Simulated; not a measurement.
# SiC: a line through a two-coordinate scan

One line of a two-coordinate grid on SiC (F-43m, No. 216; 2 atoms in the cell): equal normal strain along x, y and z is varied, at amplitude of mode 6 (786 cm⁻¹) = −0.048 Å.

The COD entry's cell or inner coordinates are ideal or old and differ from later refinements, so a difference from it is no clean test against experiment.

Method: DFT PBEsol, scalar-relativistic, plane waves, PAW.

6 further runs of the same task are left out: 6 set aside as unsound or not needed.

### 1 The system as given

The structure is cubic, space group F-43m (No. 216). Conventional cell: a = 4.357 Å, b = 4.357 Å, c = 4.357 Å, α = 90.00°, β = 90.00°, γ = 90.00°. Si (site symmetry -43m) has 4 C at 1.89 Å as nearest neighbours. Around C (site symmetry -43m) lie 4 Si at 1.89 Å.

Structure file:

```cif
data_structure
_symmetry_space_group_name_H-M 'F-43m'
_symmetry_Int_Tables_number 216
_cell_length_a 4.3568
_cell_length_b 4.3568
_cell_length_c 4.3568
_cell_angle_alpha 90.000
_cell_angle_beta 90.000
_cell_angle_gamma 90.000
_cell_volume 82.70
loop_
_atom_site_label
_atom_site_type_symbol
_atom_site_symmetry_multiplicity
_atom_site_Wyckoff_symbol
_atom_site_fract_x
_atom_site_fract_y
_atom_site_fract_z
_atom_site_occupancy
Si1 Si 4 a 0.00000 0.00000 0.00000 1
C1 C 4 c 0.25000 0.25000 0.25000 1
```

It is the result of an earlier relaxation at this level (volume 10.34 Å³/atom; gap on the mesh: 1.24 eV).

### 2 What is varied

The energy is mapped over a normal mode and a strain (zone-centre modes of the cell shown).

- amplitude of mode 6 (786 cm⁻¹), largest displacement in the unstrained cell: 11 values from −0.060 to 0.060 Å
- equal normal strain along x, y and z: 7 values from −2.50 to 2.50 %

Nothing else is relaxed (the pattern is fixed in fractional coordinates). Energies count from the relaxed high-symmetry cell. Points are written as (first, second).

The modes come from a phonon run on the reference cell, made beforehand.

Displacement patterns for an amplitude of 1 (Å):

| atom | x1 | y1 | z1 |
| --- | --- | --- | --- |
| Si1 | 0.000 | -0.428 | 0.000 |
| C2 | 0.000 | 1.000 | 0.000 |

### 3 Grid point (−0.048 Å, −2.50 %)

Contents of input.yaml:

```yaml
crystal:
  lattice:
    - [0.0, 2.1239347058, 2.1239347058]
    - [2.1239347058, 0.0, 2.1239347058]
    - [2.1239347058, 2.1239347058, 0.0]
  atoms:
    - { symbol: Si, position: [0.0047117196, -0.0047117196, 0.0047117196] }
    - { symbol: C, position: [0.7389827122, 0.7610172878, 0.7389827122] }
basis:
  ecutwfc: 520.0
kpoints:
  mp_grid: { grid: [10, 10, 10] }
hamiltonian:
  xc: pbesol
  pseudopotentials: { kind: paw, paw: { folder: soft_1 } }
scf:
  occupations: { method: gaussian, width: 0.05 }
output:
  forces: true
  stress: true
  eigenvalues: true
```

Run with:

```
$ dft run input.yaml --threads 1 --pin off --max-ram 2048MiB --backend cpu --events-out ev --progress --plain --runs-dir out
```

Standard output (excerpt; [...] marks lines left out):

```text
Warning: <dir> the record states the generating functional pbe (its physics header spells it `PBE`), which answers neither for hamiltonian.xc's functional nor for the pbesol family's — results may be inconsistent (PPs are generated against a specific XC)
[...]
Warning: RAYON_NUM_THREADS=1 ignored (pool sized by the plan → 1); use --threads N
[...]
Pseudopotentials: kind: paw
Pseudopotential: Si, paw, valence charge 4, recommended cutoff 420 eV (normal), <dir>
Pseudopotential: C, paw, valence charge 4, recommended cutoff 420 eV (normal), <dir>
Functional definition: PBEsol
[...]
Crystal: 2 atoms, lattice volume = 19.163 Å³
Basis set: ecut = 520 eV, 531 PW (Γ), exchange–correlation on 48×48×48 points (8 copies of the dense FFT grid, shifted against one another)
Bands: 8, of which v1, the nominal top of the filled ones, is band 4 counted from 1 (3 counted from 0)
Symmetry: 4 space group operations
Space group: Imm2 (ITA 44), of the structure as read, at distance tolerance 2.7e-5 Å
k-points: 171 of 1000 (time reversal used)
[...]
SCF iter   1: F=—  HF=-870.236634 eV  |F-HF|=—  |Δ(HF+E_count)|=         —  Δρ=1.50e-1  dr2=5.03e0  ethr=3.10e-3  ⟨swp⟩=6.2  Hψ=11640  notcnv=0
[...]
SCF iter   7: F=-868.573834 eV  HF=-868.573834 eV  |F-HF|=7.38e-10  |Δ(HF+E_count)|=   4.31e-8  Δρ=5.43e-6  dr2=2.42e-9  ethr=1.25e-9  ⟨swp⟩=4.2  Hψ=4144  notcnv=0
[...]
SCF converged after 7 iterations
Free energy (F): -868.573834 eV
[...]
E sigma→0 (E₀):  -868.573834 eV
Fermi energy:    11.146479 eV
[...]
--- Forces (eV/Å), atoms counted from 1 ---
  atom   1  Si    -0.00000000    -1.50998379     0.00000000
  atom   2  C      0.00000000     1.51000013     0.00000000
[...]
--- Stress (GPa, compression-positive) ---
       20.613573      -0.000000      -7.250740
        0.000000      19.393302       0.000000
       -7.250740       0.000000      20.613573
  P = ⅓ Tr σ = 20.2068 GPa (202.068 kbar)
--- Band table (eV; the first three rows and the last of 171) ---
  k-point 0: bands = ["-5.6316", "10.0806", "10.4245", "10.7207", "17.4423", "18.1045", "18.2020", "18.3300"]
[...]
```

Run time: 3.4 s. Hardware: 1 thread of Arm Neoverse V2, shared host; peak memory 0.32 GiB.

Energy on the map's scale: 137 meV.

### 4 Grid point (−0.048 Å, −1.67 %)

Changes to input.yaml since step 3:

```diff
@@ -2,5 +2,5 @@
   lattice:
-    - [0.0, 2.1239347058, 2.1239347058]
-    - [2.1239347058, 0.0, 2.1239347058]
-    - [2.1239347058, 2.1239347058, 0.0]
+    - [0.0, 2.1420153807, 2.1420153807]
+    - [2.1420153807, 0.0, 2.1420153807]
+    - [2.1420153807, 2.1420153807, 0.0]
   atoms:
```

Run with:

```
$ dft run input.yaml --threads 1 --pin off --max-ram 2048MiB --backend cpu --events-out ev --progress --plain --runs-dir out
```

Standard output (excerpt; [...] marks lines left out):

```text
[...]
SCF converged after 7 iterations
Free energy (F): -868.624780 eV
[...]
E sigma→0 (E₀):  -868.624780 eV
Fermi energy:    10.823574 eV
[...]
--- Forces (eV/Å), atoms counted from 1 ---
  atom   1  Si    -0.00000000    -1.43782755    -0.00000000
  atom   2  C      0.00000000     1.43783456     0.00000000
[...]
--- Stress (GPa, compression-positive) ---
       13.374995      -0.000000      -6.270116
        0.000000      12.278094       0.000000
       -6.270116       0.000000      13.374995
  P = ⅓ Tr σ = 13.0094 GPa (130.094 kbar)
--- Band table (eV; the first three rows and the last of 171) ---
  k-point 0: bands = ["-5.7599", "9.7432", "10.0888", "10.3859", "16.8106", "17.5768", "17.6785", "17.8148"]
[...]
```

Run time: 3.5 s. Hardware: 1 thread of Arm Neoverse V2, shared host; peak memory 0.32 GiB.

Energy on the map's scale: 86 meV.

### 5 Grid point (−0.048 Å, −0.83 %)

Changes to input.yaml since step 4:

```diff
@@ -2,5 +2,5 @@
   lattice:
-    - [0.0, 2.1420153807, 2.1420153807]
-    - [2.1420153807, 0.0, 2.1420153807]
-    - [2.1420153807, 2.1420153807, 0.0]
+    - [0.0, 2.1603138951, 2.1603138951]
+    - [2.1603138951, 0.0, 2.1603138951]
+    - [2.1603138951, 2.1603138951, 0.0]
   atoms:
```

Run with:

```
$ dft run input.yaml --threads 1 --pin off --max-ram 2048MiB --backend cpu --events-out ev --progress --plain --runs-dir out
```

Standard output (excerpt; [...] marks lines left out):

```text
[...]
SCF converged after 7 iterations
Free energy (F): -868.655391 eV
[...]
E sigma→0 (E₀):  -868.655391 eV
Fermi energy:    10.505210 eV
[...]
--- Forces (eV/Å), atoms counted from 1 ---
  atom   1  Si    -0.00000000    -1.36866677    -0.00000000
  atom   2  C      0.00000000     1.36866490    -0.00000000
[...]
--- Stress (GPa, compression-positive) ---
        6.754743       0.000000      -5.359132
       -0.000000       5.773352       0.000000
       -5.359132       0.000000       6.754743
  P = ⅓ Tr σ = 6.4276 GPa (64.276 kbar)
--- Band table (eV; the first three rows and the last of 171) ---
  k-point 0: bands = ["-5.8854", "9.4108", "9.7581", "10.0561", "16.1843", "17.0584", "17.1643", "17.3086"]
[...]
```

Wall time 3.5 s (1 thread of Arm Neoverse V2, shared host); peak memory 0.32 GiB.

Energy on the map's scale: 56 meV.

### 6 Grid point (−0.048 Å, 0.00 %)

Changes to input.yaml since step 5:

```diff
@@ -2,5 +2,5 @@
   lattice:
-    - [0.0, 2.1603138951, 2.1603138951]
-    - [2.1603138951, 0.0, 2.1603138951]
-    - [2.1603138951, 2.1603138951, 0.0]
+    - [0.0, 2.17839457, 2.17839457]
+    - [2.17839457, 0.0, 2.17839457]
+    - [2.17839457, 2.17839457, 0.0]
   atoms:
```

Run with:

```
$ dft run input.yaml --threads 1 --pin off --max-ram 2048MiB --backend cpu --events-out ev --progress --plain --runs-dir out
```

Standard output (excerpt; [...] marks lines left out):

```text
[...]
SCF converged after 7 iterations
Free energy (F): -868.666339 eV
[...]
E sigma→0 (E₀):  -868.666339 eV
Fermi energy:    10.198666 eV
[...]
--- Forces (eV/Å), atoms counted from 1 ---
  atom   1  Si    -0.00000000    -1.30397141     0.00000000
  atom   2  C      0.00000000     1.30396274     0.00000000
[...]
--- Stress (GPa, compression-positive) ---
        0.854882      -0.000000      -4.533690
       -0.000000      -0.020990       0.000000
       -4.533690       0.000000       0.854882
  P = ⅓ Tr σ = 0.5629 GPa (5.629 kbar)
--- Band table (eV; the first three rows and the last of 171) ---
  k-point 0: bands = ["-6.0052", "9.0912", "9.4399", "9.7387", "15.5779", "16.5609", "16.6710", "16.8230"]
[...]
```

Run time: 3.7 s. Hardware: 1 thread of Arm Neoverse V2, shared host; peak memory 0.32 GiB.

That is 45 meV from the zero.

### 7 The run at (−0.048 Å, 0.83 %)

Changes to input.yaml since step 6:

```diff
@@ -2,5 +2,5 @@
   lattice:
-    - [0.0, 2.17839457, 2.17839457]
-    - [2.17839457, 0.0, 2.17839457]
-    - [2.17839457, 2.17839457, 0.0]
+    - [0.0, 2.1964752449, 2.1964752449]
+    - [2.1964752449, 0.0, 2.1964752449]
+    - [2.1964752449, 2.1964752449, 0.0]
   atoms:
```

Run with:

```
$ dft run input.yaml --threads 1 --pin off --max-ram 2048MiB --backend cpu --events-out ev --progress --plain --runs-dir out
```

Standard output (excerpt; [...] marks lines left out):

```text
Warning: <dir> the record states the generating functional pbe (its physics header spells it `PBE`), which answers neither for hamiltonian.xc's functional nor for the pbesol family's — results may be inconsistent (PPs are generated against a specific XC)
[...]
Warning: RAYON_NUM_THREADS=1 ignored (pool sized by the plan → 1); use --threads N
[...]
[... 4 set-up lines as earlier in the session ...]
[...]
Crystal: 2 atoms, lattice volume = 21.194 Å³
Basis set: ecut = 520 eV, 537 PW (Γ), exchange–correlation on 48×48×48 points (8 copies of the dense FFT grid, shifted against one another)
Bands: 8, of which v1, the nominal top of the filled ones, is band 4 counted from 1 (3 counted from 0)
[... 1 set-up line as earlier in the session ...]
Space group: Imm2 (ITA 44), of the structure as read, at distance tolerance 2.8e-5 Å
k-points: 171 of 1000 (time reversal used)
[...]
SCF iter   1: F=—  HF=-870.037240 eV  |F-HF|=—  |Δ(HF+E_count)|=         —  Δρ=1.29e-1  dr2=4.38e0  ethr=3.10e-3  ⟨swp⟩=6.1  Hψ=11697  notcnv=0
[...]
SCF iter   7: F=-868.659434 eV  HF=-868.659434 eV  |F-HF|=5.31e-9  |Δ(HF+E_count)|=   1.11e-7  Δρ=1.22e-5  dr2=1.42e-8  ethr=1.25e-9  ⟨swp⟩=4.5  Hψ=4311  notcnv=0
[...]
SCF converged after 7 iterations
Free energy (F): -868.659434 eV
[...]
E sigma→0 (E₀):  -868.659434 eV
Fermi energy:    9.899821 eV
[...]
--- Forces (eV/Å), atoms counted from 1 ---
  atom   1  Si    -0.00000000    -1.24271690     0.00000000
  atom   2  C      0.00000000     1.24270428     0.00000000
[...]
--- Stress (GPa, compression-positive) ---
       -4.458115       0.000000      -3.777089
       -0.000000      -5.236457       0.000000
       -3.777089       0.000000      -4.458115
  P = ⅓ Tr σ = -4.7176 GPa (-47.176 kbar)
--- Band table (eV; the first three rows and the last of 171) ---
  k-point 0: bands = ["-6.1211", "8.7799", "9.1300", "9.4294", "14.9836", "16.0776", "16.1919", "16.3513"]
[...]
```

Run time: 3.7 s. Hardware: 1 thread of Arm Neoverse V2, shared host; peak memory 0.32 GiB.

That is 52 meV from the zero.

### 8 The run at (−0.048 Å, 1.67 %)

Changes to input.yaml since step 7:

```diff
@@ -2,5 +2,5 @@
   lattice:
-    - [0.0, 2.1964752449, 2.1964752449]
-    - [2.1964752449, 0.0, 2.1964752449]
-    - [2.1964752449, 2.1964752449, 0.0]
+    - [0.0, 2.2147737593, 2.2147737593]
+    - [2.2147737593, 0.0, 2.2147737593]
+    - [2.2147737593, 2.2147737593, 0.0]
   atoms:
```

Run with:

```
$ dft run input.yaml --threads 1 --pin off --max-ram 2048MiB --backend cpu --events-out ev --progress --plain --runs-dir out
```

Standard output (excerpt; [...] marks lines left out):

```text
Warning: <dir> the record states the generating functional pbe (its physics header spells it `PBE`), which answers neither for hamiltonian.xc's functional nor for the pbesol family's — results may be inconsistent (PPs are generated against a specific XC)
[...]
Warning: RAYON_NUM_THREADS=1 ignored (pool sized by the plan → 1); use --threads N
[...]
[... 4 set-up lines as earlier in the session ...]
[...]
Crystal: 2 atoms, lattice volume = 21.728 Å³
Basis set: ecut = 520 eV, 561 PW (Γ), exchange–correlation on 48×48×48 points (8 copies of the dense FFT grid, shifted against one another)
Bands: 8, of which v1, the nominal top of the filled ones, is band 4 counted from 1 (3 counted from 0)
[... 2 set-up lines as earlier in the session ...]
k-points: 171 of 1000 (time reversal used)
[...]
SCF iter   1: F=—  HF=-869.948936 eV  |F-HF|=—  |Δ(HF+E_count)|=         —  Δρ=1.24e-1  dr2=4.23e0  ethr=3.10e-3  ⟨swp⟩=6.2  Hψ=11722  notcnv=0
[...]
SCF iter   7: F=-868.635544 eV  HF=-868.635544 eV  |F-HF|=7.66e-9  |Δ(HF+E_count)|=   1.35e-7  Δρ=1.43e-5  dr2=1.98e-8  ethr=1.25e-9  ⟨swp⟩=4.7  Hψ=4516  notcnv=0
[...]
SCF converged after 7 iterations
Free energy (F): -868.635544 eV
[...]
E sigma→0 (E₀):  -868.635544 eV
Fermi energy:    9.604956 eV
[...]
--- Forces (eV/Å), atoms counted from 1 ---
  atom   1  Si    -0.00000000    -1.18406226     0.00000000
  atom   2  C      0.00000000     1.18404483    -0.00000000
[...]
--- Stress (GPa, compression-positive) ---
       -9.285039       0.000000      -3.076411
        0.000000      -9.972242       0.000000
       -3.076411       0.000000      -9.285039
  P = ⅓ Tr σ = -9.5141 GPa (-95.141 kbar)
--- Band table (eV; the first three rows and the last of 171) ---
  k-point 0: bands = ["-6.2345", "8.4732", "8.8245", "9.1245", "14.3941", "15.6024", "15.7209", "15.8876"]
[...]
```

It took 3.8 s on 1 thread of Arm Neoverse V2, shared host; peak memory 0.32 GiB.

Energy on the map's scale: 76 meV.

### 9 Variant: ecutwfc 33.1 Ry, ecutrho_ratio 8, occupations.method tetrahedron, width left out

Changes to input.yaml since step 8:

```diff
@@ -9,3 +9,4 @@
 basis:
-  ecutwfc: 520.0
+  ecutwfc: "33.1 Ry"
+  ecutrho_ratio: 8
 kpoints:
@@ -16,6 +17,6 @@
 scf:
-  occupations: { method: gaussian, width: 0.05 }
+  occupations: { method: tetrahedron }
 output:
   forces: true
+  eigenvalues: true
   stress: true
-  eigenvalues: true
```

Run with:

```
$ dft run input.yaml --threads 1 --pin off --max-ram 2048MiB --backend cpu --events-out ev --progress --plain --runs-dir out
```

Standard output (excerpt; [...] marks lines left out):

```text
Warning: output.forces, output.stress, relax.cell or npt_langevin: where a Kohn–Sham band that disperses or a degenerate level is filled in part under the method tetrahedron, the forces or the stress that this run publishes need not agree with its energy (scf.occupations.method in the [...]
Warning: <dir> the record states the generating functional pbe (its physics header spells it `PBE`), which answers neither for hamiltonian.xc's functional nor for the pbesol family's — results may be inconsistent (PPs are generated against a specific XC)
[...]
Warning: RAYON_NUM_THREADS=1 ignored (pool sized by the plan → 1); use --threads N
[...]
[... 4 set-up lines as earlier in the session ...]
[...]
Crystal: 2 atoms, lattice volume = 21.728 Å³
Basis set: ecut = 450.3484423711014 eV, 459 PW (Γ), exchange–correlation on 64×64×64 points (8 copies of the dense FFT grid, shifted against one another)
Bands: 8, of which v1, the nominal top of the filled ones, is band 4 counted from 1 (3 counted from 0)
[... 2 set-up lines as earlier in the session ...]
k-points: 171 of 1000 (time reversal used)
[...]
SCF iter   1: F=—  HF=-869.948260 eV  |F-HF|=—  |Δ(HF+E_count)|=         —  Δρ=1.24e-1  dr2=4.22e0  ethr=3.10e-3  ⟨swp⟩=6.1  Hψ=11852  notcnv=0
[...]
SCF iter   7: F=-868.634879 eV  HF=-868.634879 eV  |F-HF|=8.21e-9  |Δ(HF+E_count)|=   1.39e-7  Δρ=1.46e-5  dr2=2.10e-8  ethr=1.25e-9  ⟨swp⟩=4.5  Hψ=4239  notcnv=0
[...]
SCF converged after 7 iterations
Stability not checked: this state was not tested for a lower state beside it, because cold or Methfessel-Paxton smearing, or corrected tetrahedra, fill the levels in a way that the test cannot read (fill_not_monotonic; see scf.lower_state_search)
Free energy (F): -868.634879 eV
[...]
E sigma→0 (E₀):  -868.634879 eV
Fermi energy:    9.124832 eV
[...]
--- Forces (eV/Å), atoms counted from 1 ---
  atom   1  Si    -0.00000000    -1.18421944     0.00000000
  atom   2  C      0.00000000     1.18420158    -0.00000000
[...]
--- Stress (GPa, compression-positive) ---
       -9.273601       0.000000      -3.078101
        0.000000      -9.961001       0.000000
       -3.078101       0.000000      -9.273601
  P = ⅓ Tr σ = -9.5027 GPa (-95.027 kbar)
--- Band table (eV; the first three rows and the last of 171) ---
  k-point 0: bands = ["-6.2344", "8.4735", "8.8248", "9.1248", "14.3942", "15.6025", "15.7210", "15.8877"]
[...]
```

Run time: 3.1 s. Hardware: 1 thread of Arm Neoverse V2, shared host; peak memory 0.33 GiB.

| run | ending | energy change | pressure (GPa) | gap (eV) | force (eV/Å) | cycles | time |
| --- | --- | --- | --- | --- | --- | --- | --- |
| step 8 | converged | 0 | -9.5 | 0.96 | 1.18 | 7 | 3.8 s |
| variant | converged | +0.3 meV/atom (σ→0) | -9.5 | 0.96 | 1.18 | 7 | 3.1 s |

Changing the cutoff, numerical grids and smearing leaves the energy as it was (+0.3 meV/atom).

### 10 Point (−0.048 Å, 2.50 %)

Changes to input.yaml since step 8:

```diff
@@ -2,5 +2,5 @@
   lattice:
-    - [0.0, 2.2147737593, 2.2147737593]
-    - [2.2147737593, 0.0, 2.2147737593]
-    - [2.2147737593, 2.2147737593, 0.0]
+    - [0.0, 2.2328544342, 2.2328544342]
+    - [2.2328544342, 0.0, 2.2328544342]
+    - [2.2328544342, 2.2328544342, 0.0]
   atoms:
```

Run with:

```
$ dft run input.yaml --threads 1 --pin off --max-ram 2048MiB --backend cpu --events-out ev --progress --plain --runs-dir out
```

Standard output (excerpt; [...] marks lines left out):

```text
Warning: <dir> the record states the generating functional pbe (its physics header spells it `PBE`), which answers neither for hamiltonian.xc's functional nor for the pbesol family's — results may be inconsistent (PPs are generated against a specific XC)
[...]
Warning: RAYON_NUM_THREADS=1 ignored (pool sized by the plan → 1); use --threads N
[...]
[... 4 set-up lines as earlier in the session ...]
[...]
Crystal: 2 atoms, lattice volume = 22.264 Å³
Basis set: ecut = 520 eV, 609 PW (Γ), exchange–correlation on 48×48×48 points (8 copies of the dense FFT grid, shifted against one another)
Bands: 8, of which v1, the nominal top of the filled ones, is band 4 counted from 1 (3 counted from 0)
[... 2 set-up lines as earlier in the session ...]
k-points: 171 of 1000 (time reversal used)
[...]
SCF iter   1: F=—  HF=-869.848964 eV  |F-HF|=—  |Δ(HF+E_count)|=         —  Δρ=1.20e-1  dr2=4.08e0  ethr=3.10e-3  ⟨swp⟩=6.2  Hψ=11743  notcnv=0
[...]
SCF iter   7: F=-868.596432 eV  HF=-868.596432 eV  |F-HF|=1.19e-8  |Δ(HF+E_count)|=   1.70e-7  Δρ=1.70e-5  dr2=2.91e-8  ethr=1.25e-9  ⟨swp⟩=5.2  Hψ=5210  notcnv=0
[...]
SCF converged after 7 iterations
Free energy (F): -868.596432 eV
[...]
E sigma→0 (E₀):  -868.596432 eV
Fermi energy:    9.320799 eV
[...]
--- Forces (eV/Å), atoms counted from 1 ---
  atom   1  Si    -0.00000000    -1.12924514     0.00000000
  atom   2  C      0.00000000     1.12922295     0.00000000
[...]
--- Stress (GPa, compression-positive) ---
      -13.554050       0.000000      -2.443734
        0.000000     -14.158196       0.000000
       -2.443734       0.000000     -13.554050
  P = ⅓ Tr σ = -13.7554 GPa (-137.554 kbar)
--- Band table (eV; the first three rows and the last of 171) ---
  k-point 0: bands = ["-6.3429", "8.1781", "8.5304", "8.8310", "13.8232", "15.1461", "15.2688", "15.4424"]
[...]
```

Run time: 3.9 s. Hardware: 1 thread of Arm Neoverse V2, shared host; peak memory 0.32 GiB.

Energy on the map's scale: 115 meV.

### 11 Results

```
equal normal strain along x, y and z (%)  step  energy (meV)  slope (meV per %)  pressure (GPa)  band gap on the k-mesh (eV)  largest force on an atom (eV/Å)
                                   −2.50     3           137                −74            20.2                        0.854                             1.51
                                   −1.67     4            86                −49            13.0                        0.877                             1.44
                                   −0.83     5            56                −24             6.4                        0.900                             1.37
                                    0.00     6            45                 −2             0.6                        0.922                             1.30
                                    0.83     7            52                 19            −4.7                        0.943                             1.24
                                    1.67     8            76                 38            −9.5                        0.963                             1.18
                                    2.50    10           115                 56           −13.8                        0.982                             1.13
```

Energies count from the relaxed high-symmetry cell. Slopes come from the forces (and the stress, where the cell changes), not from differences of energies.

| run | outcome |
| --- | --- |
| step 9, run with ecutwfc 33.1 Ry, ecutrho_ratio 8, occupations.method tetrahedron, width left out (against step 8) | +0.3 meV/atom |

What this shows: Along the line the energy is lowest at 0.00 %, 45 meV from the zero. Energies and slopes round the minimum, fitted together, put the minimum at 0.083 %, with a curvature of about 26 meV per %². The well is lopsided: two grid steps out, the energy rises by 42 meV towards smaller values and 31 meV towards larger ones. The highest point computed, at −2.50 %, lies 93 meV above the lowest. This is one cut through a surface in two coordinates; the map's lowest point lies off it. With the other coordinates free, the energies away from the reference would be the same or lower.

These are semilocal Kohn-Sham gaps, which aren't the measured quantity. Such gaps usually fall short of the measured ones.
